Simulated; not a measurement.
# Si2Ni: field gradients as cell or settings change

More tests of how the quadrupolar parameters of Si2Ni respond to changes of cell, atoms or settings. The cell is a structure deposited in the COD. Its positions were relaxed in an earlier run. Planned: z stretched by +3 %, ions relaxed; functional LDA at the relaxed positions; functional PBEsol at the relaxed positions.

Program: an electronic-structure code. Level of theory: DFT, PBE, plane-wave PAW, default files, scalar-relativistic, frozen cores, as far as a step names no other. These are calculated values, not measurements.

1 further run of the same task is left out (it didn't finish).

### 1 The system as given

The structure is cubic, space group Fm-3m (No. 225). Conventional cell: a = 5.406 Å, b = 5.406 Å, c = 5.406 Å, α = 90.00°, β = 90.00°, γ = 90.00°. Si (site symmetry -43m) is surrounded by 4 Ni at 2.34 Å. Ni (site symmetry m-3m) has 8 Si at 2.34 Å as nearest neighbours.

As a file:

```
Si Ni
1.0
     0.00000    2.70300    2.70300
     2.70300    0.00000    2.70300
     2.70300    2.70300    0.00000
Si Ni
2 1
Direct
  0.25000 0.25000 0.25000
  0.75000 0.75000 0.75000
  0.00000 0.00000 0.00000
```

The earlier run gave: no gap over 0.1 eV on the mesh, largest force 0.000 eV/Å, pressure 3.4 GPa.

Like atoms gathered into sites:

| site | atoms | first shell | V_zz (10²¹ V/m²) | η | C_Q (MHz) |
| --- | --- | --- | --- | --- | --- |
| Si | 1, 2 | 4 Ni at 2.34 Å, 6 Si at 2.70 Å | 0.00 | – | – |
| Ni | 3 | 8 Si at 2.34 Å | 0.00 | – | 0 (⁶¹Ni) |

V_zz is the principal component of the electric field gradient with the largest magnitude, η = (V_xx − V_yy)/V_zz and C_Q = eQV_zz/h. Q values from Pyykkö, Mol. Phys. 116, 1328 (2018). A dash under C_Q marks elements without a common quadrupolar isotope.

### 2 Z stretched by +3 %, ions relaxed

Input file input.yaml:

```yaml
crystal:
  lattice:
    - [0.0, 2.703, 2.78409]
    - [2.703, 0.0, 2.78409]
    - [2.703, 2.703, 0.0]
  atoms:
    - { symbol: Si, position: [0.25, 0.25, 0.25] }
    - { symbol: Si, position: [0.75, 0.75, 0.75] }
    - { symbol: Ni, position: [0.0, 0.0, 0.0], spin: 1.5 }
magnetization:
  spin_polarized: true
kpoints:
  mp_grid: { grid: [15, 15, 15] }
scf:
  occupations: { method: fermi_dirac, width: 0.05 }
hamiltonian:
  xc: pbe
  pseudopotentials: { kind: paw, frozen_core: stored }
output:
  forces: true
  stress: true
  populations: true
  efg: { quadrupole_moments_barn: { Ni: 0.162 } }
relax:
  f_tol: 0.02
  max_steps: 60
```

Started as:

```
$ dft run input.yaml --threads 1 --pin off --max-ram 3072MiB --backend cpu --events-out ev --progress --plain --runs-dir out
```

Log:

```text
Warning: output.stress: scf.convergence.dr2_threshold = 1e-7 eV (the SCF's general default) is looser than the 3e-10 eV advised for a printed stress (1e-10 eV for each atom of the cell: 3). What an SCF threshold leaves in a stress goes as its square root, and in the free energy as the threshold itself, and one threshold admits the most on a small cell: of the crystals measured, under no hybrid functional and no lock of the moments, on runs that ended without the residual-converged pass, on stresses that held no estimate of that error, the worst erred by over 100 MPa in a component at 1e-7 eV an atom and by under 5 at 1e-10. Every solve of this run answers to scf.convergence.dr2_threshold, and the tensor of one is reported: a single SCF on the reported geometry and on this run's grids (its basis.xc_grid and basis.ecutrho_ratio typed), with scf.convergence.dr2_threshold at 3e-10 eV or tighter, prints it and tightens no other solve. Else set scf.convergence.dr2_threshold to 3e-10 eV or tighter. The threshold is an SCF's pass mark: one that does not reach it within its budget of iterations ends unconverged, or closes short of it on a stop that the run arms, and scf.convergence.dr2_threshold's page says what that costs each kind of run
Warning: RAYON_NUM_THREADS=1 ignored (pool sized by the plan → 1); use --threads N
Engine: dft, x86_64-unknown-linux-gnu
Pseudopotentials: kind: paw
Pseudopotential: Si, paw, valence charge 4, recommended cutoff 420 eV (normal), Si.paw
Pseudopotential: Ni, paw, valence charge 18, recommended cutoff 420 eV (normal), Ni.paw
Functional definition: PBE
  parameter kappa = 0.804
  parameter beta = 0.06672455060314922
  exchange = pbe_x(kappa = kappa, mu = beta*pi^2/3)
  correlation = pbe_c(beta = beta)
Crystal: 3 atoms, lattice volume = 40.682 Å³
Basis set: ecut = 420 eV, 805 PW (Γ), exchange–correlation on 54×54×54 points (8 copies of the dense FFT grid, shifted against one another)
Bands: 18, of which v1, the nominal top of the filled ones, is band 13 counted from 1 (12 counted from 0)
Symmetry: 16 space group operations
Space group: I4/mmm (ITA 139), of the structure as read, at distance tolerance 3.4e-5 Å
Magnetic group: BNS 139.531 (UNI 1191), of the structure as read, at distance tolerance 3.4e-5 Å
k-points: 288 of 3375
Non-local potential: Si, projectors of the file, l = 0: 2, l = 1: 2, l = 2: 2
Non-local potential: Ni, projectors of the file, l = 0: 3, l = 1: 2, l = 2: 3, l = 3: 1
PAW form: soft (Blöchl's): semilocal exchange-correlation on the pseudo side does not see the compensation charge
PAW one-centre angular grid: Si, 110 points (default); XC on 64 Gauss nodes
PAW one-centre angular grid: Ni, 590 points (default); XC on 64 Gauss nodes
Initial density: superposition of atomic densities (chi_scale 0.1, normalization cell)
Starting moments: Σ|m| = 1.5 μB on 1 of 3 sites
Initial wavefunctions: pseudopotential atomic-orbital guess
Functional: x = pbe(κ = 0.804, μ = 0.2195149727645171), c = pbe(β = 0.06672455060314922)
SCF iter   1: F=—  HF=-7110.468986 eV  |F-HF|=—  |Δ(HF+E_count)|=         —  Δρ=8.08e-2 (↑8.08e-2 ↓4.12e-2)  dr2=1.20e0  dr2_m=1.10e0  M=0.354 μB ∫|m|=0.942 μB  β_m=0.30  ethr=3.10e-3  ⟨swp⟩=5.7  Hψ=51201  notcnv=0
Mixer restart at iter 1: flushing history
preconditioner: auto → Kerker (q_TF=auto, 2.532 Å⁻¹)  [metal: Δε(μ)=0.013 eV  Ē_g=8.618 eV  σ=0.050 eV  W_gap=0.06  n_scr=14 (ndim 8)  ℏωp=24.7 eV  f_vac=0.000  D(μ)=0.81/eV (n_scr^D=0)]
spin=Collinear: Kerker preconditioning applied to the charge; magnetization (m = ρ↑ − ρ↓) channel mixes plain (no charge-response kernel on spin).
SCF iter   2: F=—  HF=-7110.469140 eV  |F-HF|=—  |Δ(HF+E_count)|=   1.54e-4  Δρ=6.68e-2 (↑3.81e-2 ↓6.68e-2)  dr2=1.04e0  dr2_m=9.11e-1  M=0.286 μB ∫|m|=0.735 μB  β_m=0.54  ethr=3.10e-3  ⟨swp⟩=2.6  Hψ=20753  notcnv=0  defer=215
SCF iter   3: F=—  HF=-7111.722610 eV  |F-HF|=—  |Δ(HF+E_count)|=    1.25e0  Δρ=4.72e-2 (↑3.09e-2 ↓4.72e-2)  dr2=5.78e-1  dr2_m=5.14e-1  M=0.226 μB ∫|m|=0.527 μB  β_m=0.47  ethr=3.10e-3  ⟨swp⟩=2.4  Hψ=16216  notcnv=0  defer=213
SCF iter   4: F=—  HF=-7112.379931 eV  |F-HF|=—  |Δ(HF+E_count)|=   6.57e-1  Δρ=2.17e-2 (↑1.24e-2 ↓2.17e-2)  dr2=1.41e-1  dr2_m=9.91e-2  M=0.099 μB ∫|m|=0.217 μB  β_m=0.69  ethr=2.22e-3  ⟨swp⟩=2.4  Hψ=19198  notcnv=0  defer=130
SCF iter   5: F=—  HF=-7112.341909 eV  |F-HF|=—  |Δ(HF+E_count)|=         —  Δρ=1.33e-2 (↑1.26e-2 ↓1.33e-2)  dr2=1.78e-1  dr2_m=5.06e-4  M=0.006 μB ∫|m|=0.029 μB  β_m=0.69  ethr=5.43e-4  ⟨swp⟩=3.1  Hψ=21484  notcnv=0  defer=139
Mixer restart at iter 5: flushing history
SCF iter   6: F=—  HF=-7112.456525 eV  |F-HF|=—  |Δ(HF+E_count)|=   1.15e-1  Δρ=1.32e-2 (↑1.26e-2 ↓1.32e-2)  dr2=1.39e-1  dr2_m=1.20e-4  M=0.003 μB ∫|m|=0.015 μB  β_m=0.51  ethr=5.43e-4  ⟨swp⟩=2.4  Hψ=24730  notcnv=0  defer=95
SCF iter   7: F=—  HF=-7112.395836 eV  |F-HF|=—  |Δ(HF+E_count)|=   6.07e-2  Δρ=5.72e-3 (↑5.72e-3 ↓5.43e-3)  dr2=4.02e-2  dr2_m=9.23e-5  M=0.003 μB ∫|m|=0.014 μB  β_m=0.59  ethr=5.36e-4  ⟨swp⟩=2.8  Hψ=19542  notcnv=0  defer=94
SCF iter   8: F=—  HF=-7112.402491 eV  |F-HF|=—  |Δ(HF+E_count)|=   6.65e-3  Δρ=5.47e-4 (↑4.48e-4 ↓5.47e-4)  dr2=4.17e-4  dr2_m=1.81e-5  M=0.001 μB ∫|m|=0.004 μB  β_m=0.79  ethr=1.55e-4  ⟨swp⟩=2.5  Hψ=19808  notcnv=0  defer=93
SCF iter   9: F=—  HF=-7112.402618 eV  |F-HF|=—  |Δ(HF+E_count)|=   1.27e-4  Δρ=3.30e-4 (↑3.30e-4 ↓2.22e-4)  dr2=1.49e-4  dr2_m=5.51e-6  M=0.000 μB ∫|m|=0.002 μB  β_m=0.90  ethr=1.60e-6  ⟨swp⟩=2.2  Hψ=14636  notcnv=0  defer=93
SCF iter  10: F=—  HF=-7112.402650 eV  |F-HF|=—  |Δ(HF+E_count)|=   3.14e-5  Δρ=6.62e-5 (↑4.79e-5 ↓6.62e-5)  dr2=6.00e-6  dr2_m=5.88e-8  M=0.000 μB ∫|m|=0.000 μB  β_m=0.95  ethr=5.74e-7  ⟨swp⟩=2.0  Hψ=15409  notcnv=0  defer=91
SCF iter  11: F=—  HF=-7112.402656 eV  |F-HF|=—  |Δ(HF+E_count)|=   6.65e-6  Δρ=6.64e-5 (↑6.64e-5 ↓6.24e-5)  dr2=5.58e-6  dr2_m=2.26e-9  M=-0.000 μB ∫|m|=0.000 μB  β_m=0.97  ethr=2.31e-8  ⟨swp⟩=2.1  Hψ=14199  notcnv=0  defer=91
SCF iter  12: F=—  HF=-7112.402656 eV  |F-HF|=—  |Δ(HF+E_count)|=   8.88e-8  Δρ=9.25e-6 (↑8.22e-6 ↓9.25e-6)  dr2=9.67e-8  dr2_m=1.13e-10  M=-0.000 μB ∫|m|=0.000 μB  β_m=0.94  ethr=2.14e-8  ⟨swp⟩=2.2  Hψ=14580  notcnv=0  defer=91
SCF iter  13: F=—  HF=-7112.402656 eV  |F-HF|=—  |Δ(HF+E_count)|=   2.91e-8  Δρ=6.14e-6 (↑5.38e-6 ↓6.14e-6)  dr2=4.07e-8  dr2_m=5.58e-11  M=-0.000 μB ∫|m|=0.000 μB  β_m=0.97  ethr=3.72e-10  ⟨swp⟩=2.2  Hψ=15125  notcnv=0  defer=91
SCF iter  14: F=-7112.402656 eV  HF=-7112.402656 eV  |F-HF|=4.64e-10  |Δ(HF+E_count)|=  2.12e-10  Δρ=7.80e-7 (↑7.80e-7 ↓4.87e-7)  dr2=5.09e-10  dr2_m=1.07e-11  M=-0.000 μB ∫|m|=0.000 μB  ethr=1.56e-10  ⟨swp⟩=2.0  Hψ=32658  notcnv=0
WARN: the starting moments were not kept: the SCF closed with an absolute magnetisation of 3.5e-6 μB, where they sum to 1.5 μB in size (1 site). That is at most 0.1 of that sum. Measured as dr2_m measures the in/out step, that magnetisation stands 9.5e-12 eV from none, at or under the dr2_threshold of 1.0e-7 eV: it is no larger than a step whose dr2_m would equal this threshold. The system may hold no moment; this SCF shows only that its start led to no more than that. To try another start: raise the starting moments (crystal.atoms[].spin, magnetization.per_species, magnetization.initial_magnetization, or on a non-collinear deck that types none of these the spinor_matrix: blocks that start its atoms; where the total moment is fixed, keep their sum and leave initial_magnetization as it is; typed ones take the place of any that the run laid by itself, positive ones on a crystal's lanthanoids without a Hubbard term where scf.initial_density.shell_occupations: [] is typed) or, if the notice of its spin-set hold's release reads "site moments contracting" or "site moments show no strong build", lengthen the hold (scf.mixing.spin_hold: { on: { confirm: 4 } }). Each may lead to a state that holds a moment. A second SCF, from the converged charge density, with the starting moments and any scf.initial_density.shell_occupations laid on it anew, would have followed, and was not run: the deck does not ask for one (magnetization.retry_lost_moments is false, the default). To let it run, set magnetization.retry_lost_moments: true and run the deck again, where that key's refused combinations let it; where memory then withholds it, that run's warning says so.
SCF 1 converged in 14 iterations: F = -7112.402656 eV  dr2 = 5.09e-10
relax step   1: F+E_penalty+E_count = -7112.40265617 eV  Δ(F+E_penalty+E_count) = +0.000e0 eV  max|allowed force component| = 3.701e-17 eV/Å  Δτ_max = 0.0000 Å  (14 SCF iters, accepted)
NSCF: frozen V_eff on 288 k-points
the band table was solved once a step of the walk had ended and its energy, with any forces and stress, was formed, with the checks that follow a solve (51808 applications of the Hamiltonian). They found nothing against the state; the energy, forces and stress were not computed again (output.eigenvalues in the input reference)
SCF converged after 14 iterations
Magnetization: -0.0000 μB (13.0000 up, 13.0000 down)
Absolute magnetization: 0.0000 μB (∫|ρ↑−ρ↓|, with the PAW one-centre terms)
Spin contamination: 0.0000 ħ² per cell (⟨S²⟩ above its minimum at these occupations)
Per-site moments (μB) at R_I (Å): [(-1.234146442375147e-7, 0.9753591749184969), (-1.23414644096465e-7, 0.9753591749184969), (-1.2614160135564817e-6, 0.9753591749184969)]
Free energy (F): -7112.402656 eV
Harris-Foulkes:  -7112.402656 eV  (|F-HF|=4.64e-10)
Internal energy: -7112.395774 eV  (E = F + TS)
E sigma→0 (E₀):  -7112.399215 eV
Entropy (-TS):   -0.006882 eV (-2.294 meV/atom)
Fermi energy:    12.737478 eV
--- Per-component energies (eV) ---
  E_band       = -353.808640
  E_kinetic    = 368.715596
  E_local      = -4944.331297  (includes V_loc(G=0)·N_el)
  E_nonlocal   = 679.764165
  E_hartree    = 2136.870639
  E_xc         = -198.572757
  E_vxc        = -207.548981  (∫ρ·V_xc dr)
  E_paw        = -2651.579745  (= ΣΔE_a)
  E_vpaw       = -524.147826  (= ΣTr[D̂ρ^β])
  E_aug_tail   = 0.000510  (compensation charges beyond the density's cutoff)
  E_ewald      = -2503.262885
  E_smearing   = -0.006882  (= −TS)
  E_closure    = 0.000000  (closes the sum)
  Σ components = -7112.402656   (vs F -7112.402656, Δ=0.00e0)
--- Forces (eV/Å), atoms counted from 1 ---
  atom   1  Si    -0.00000000     0.00000000     0.00000000
  atom   2  Si    -0.00000000     0.00000000     0.00000000
  atom   3  Ni    -0.00000000    -0.00000000    -0.00000000
  max |Σ_I F_I| component: 1.11e-16 eV/Å
--- Stress (GPa, compression-positive) ---
       -0.573714       0.000000       0.000000
        0.000000      -0.573714       0.000000
        0.000000       0.000000      -2.284413
  P = ⅓ Tr σ = -1.1439 GPa (-11.439 kbar)
--- PAW observables at the nuclei: V_zz in 10²¹ V/m², potentials from the cell's mean, atoms counted from 1 ---
  atom   1  Si V_zz =    +0.116492   η = 0.0000   by run symmetry: allowed
            electrostatic potential = -1363.325013 V   contact ρ = 12811.570828 e/Å³   contact ρ_s (e/Å³): all electrons -0.000012, valence -0.000012
  atom   2  Si V_zz =    +0.116492   η = 0.0000   by run symmetry: allowed
            electrostatic potential = -1363.325013 V   contact ρ = 12811.570828 e/Å³   contact ρ_s (e/Å³): all electrons -0.000012, valence -0.000012
  atom   3  Ni V_zz =    -0.021180   η = 0.0000   by run symmetry: allowed   C_q = -0.0830 MHz
            electrostatic potential = -3570.533020 V   contact ρ = 130411.630951 e/Å³   contact ρ_s (e/Å³): all electrons +0.000009, valence +0.000004
--- Band table (eV; the first three rows and the last of 576) ---
  k-point 0 ↑: bands = ["-91.7308", "-52.1287", "-52.1239", "-52.1239", "-0.8285", "7.7176", "7.7176", "7.8189", "9.3815", "9.4667", "12.2409", "14.3275", "14.3275", "14.6949", "14.8280", "15.1839", "15.1839", "16.8370"]
  k-point 1 ↑: bands = ["-91.7308", "-52.1287", "-52.1240", "-52.1239", "-0.7640", "7.5947", "7.7399", "7.8174", "9.3692", "9.4539", "12.2147", "13.6206", "14.0472", "14.1747", "15.3029", "15.4795", "15.9997", "16.7271"]
  k-point 2 ↑: bands = ["-91.7308", "-52.1287", "-52.1240", "-52.1240", "-0.5711", "7.1959", "7.8037", "7.8647", "9.3398", "9.4220", "11.7756", "13.2418", "13.5779", "13.5916", "15.5279", "15.8076", "16.6858", "16.9925"]
  k-point 287 ↓: bands = ["-91.7308", "-52.1294", "-52.1242", "-52.1242", "2.8169", "4.9604", "5.6827", "8.3011", "8.4862", "9.3009", "9.3242", "9.5845", "9.8531", "12.5500", "14.4939", "19.6373", "20.7234", "21.7786"]
--- Relaxed structure (1 steps of the walk, 1 accepted, 0 SCFs on fresh bases) ---
  F+E_penalty+E_count = -7112.40265617 eV   max|allowed force component| = 3.701e-17 eV/Å
  atoms:
    - { symbol: Si, position: [0.24999999999999997, 0.24999999999999997, 0.25] }
    - { symbol: Si, position: [0.75, 0.75, 0.75] }
    - { symbol: Ni, position: [0.0, 0.0, 0.0] }
--- Löwdin populations: 3 sites ---
  site symbol       q [e]    m [muB]
     0     Si      4.0824    -0.0000
     1     Si      4.0824    -0.0000
     2     Ni     17.4780    -0.0000
  spilling = 0.013735 (of n_electrons = 26.000000)
```

It took 1.7 min on 1 thread of Intel Xeon at 2.50GHz (Skylake/Cascade Lake), shared host; peak memory 0.69 GiB.

No atom moved: the forces were under the tolerance from the start.

The run ends with no gap over 0.1 eV on the mesh, largest force 0.000 eV/Å, pressure -1.1 GPa.

Site by site (atoms counted from 1):

```tsv
site	atoms	first shell	V_zz (10²¹ V/m²)	η	C_Q (MHz)
Si	1, 2	4 Ni at 2.36 Å, 6 Si at 2.70–2.78 Å	0.12	0.00	–
Ni	3	8 Si at 2.36 Å	-0.021	0.00	-0.083 (⁶¹Ni)
```

Direction of the V_zz axis (Cartesian unit vector):

```csv
site,atom,x,y,z
Si,1,0.00,0.00,1.00
```

(Part 1 of 2 ends here.)
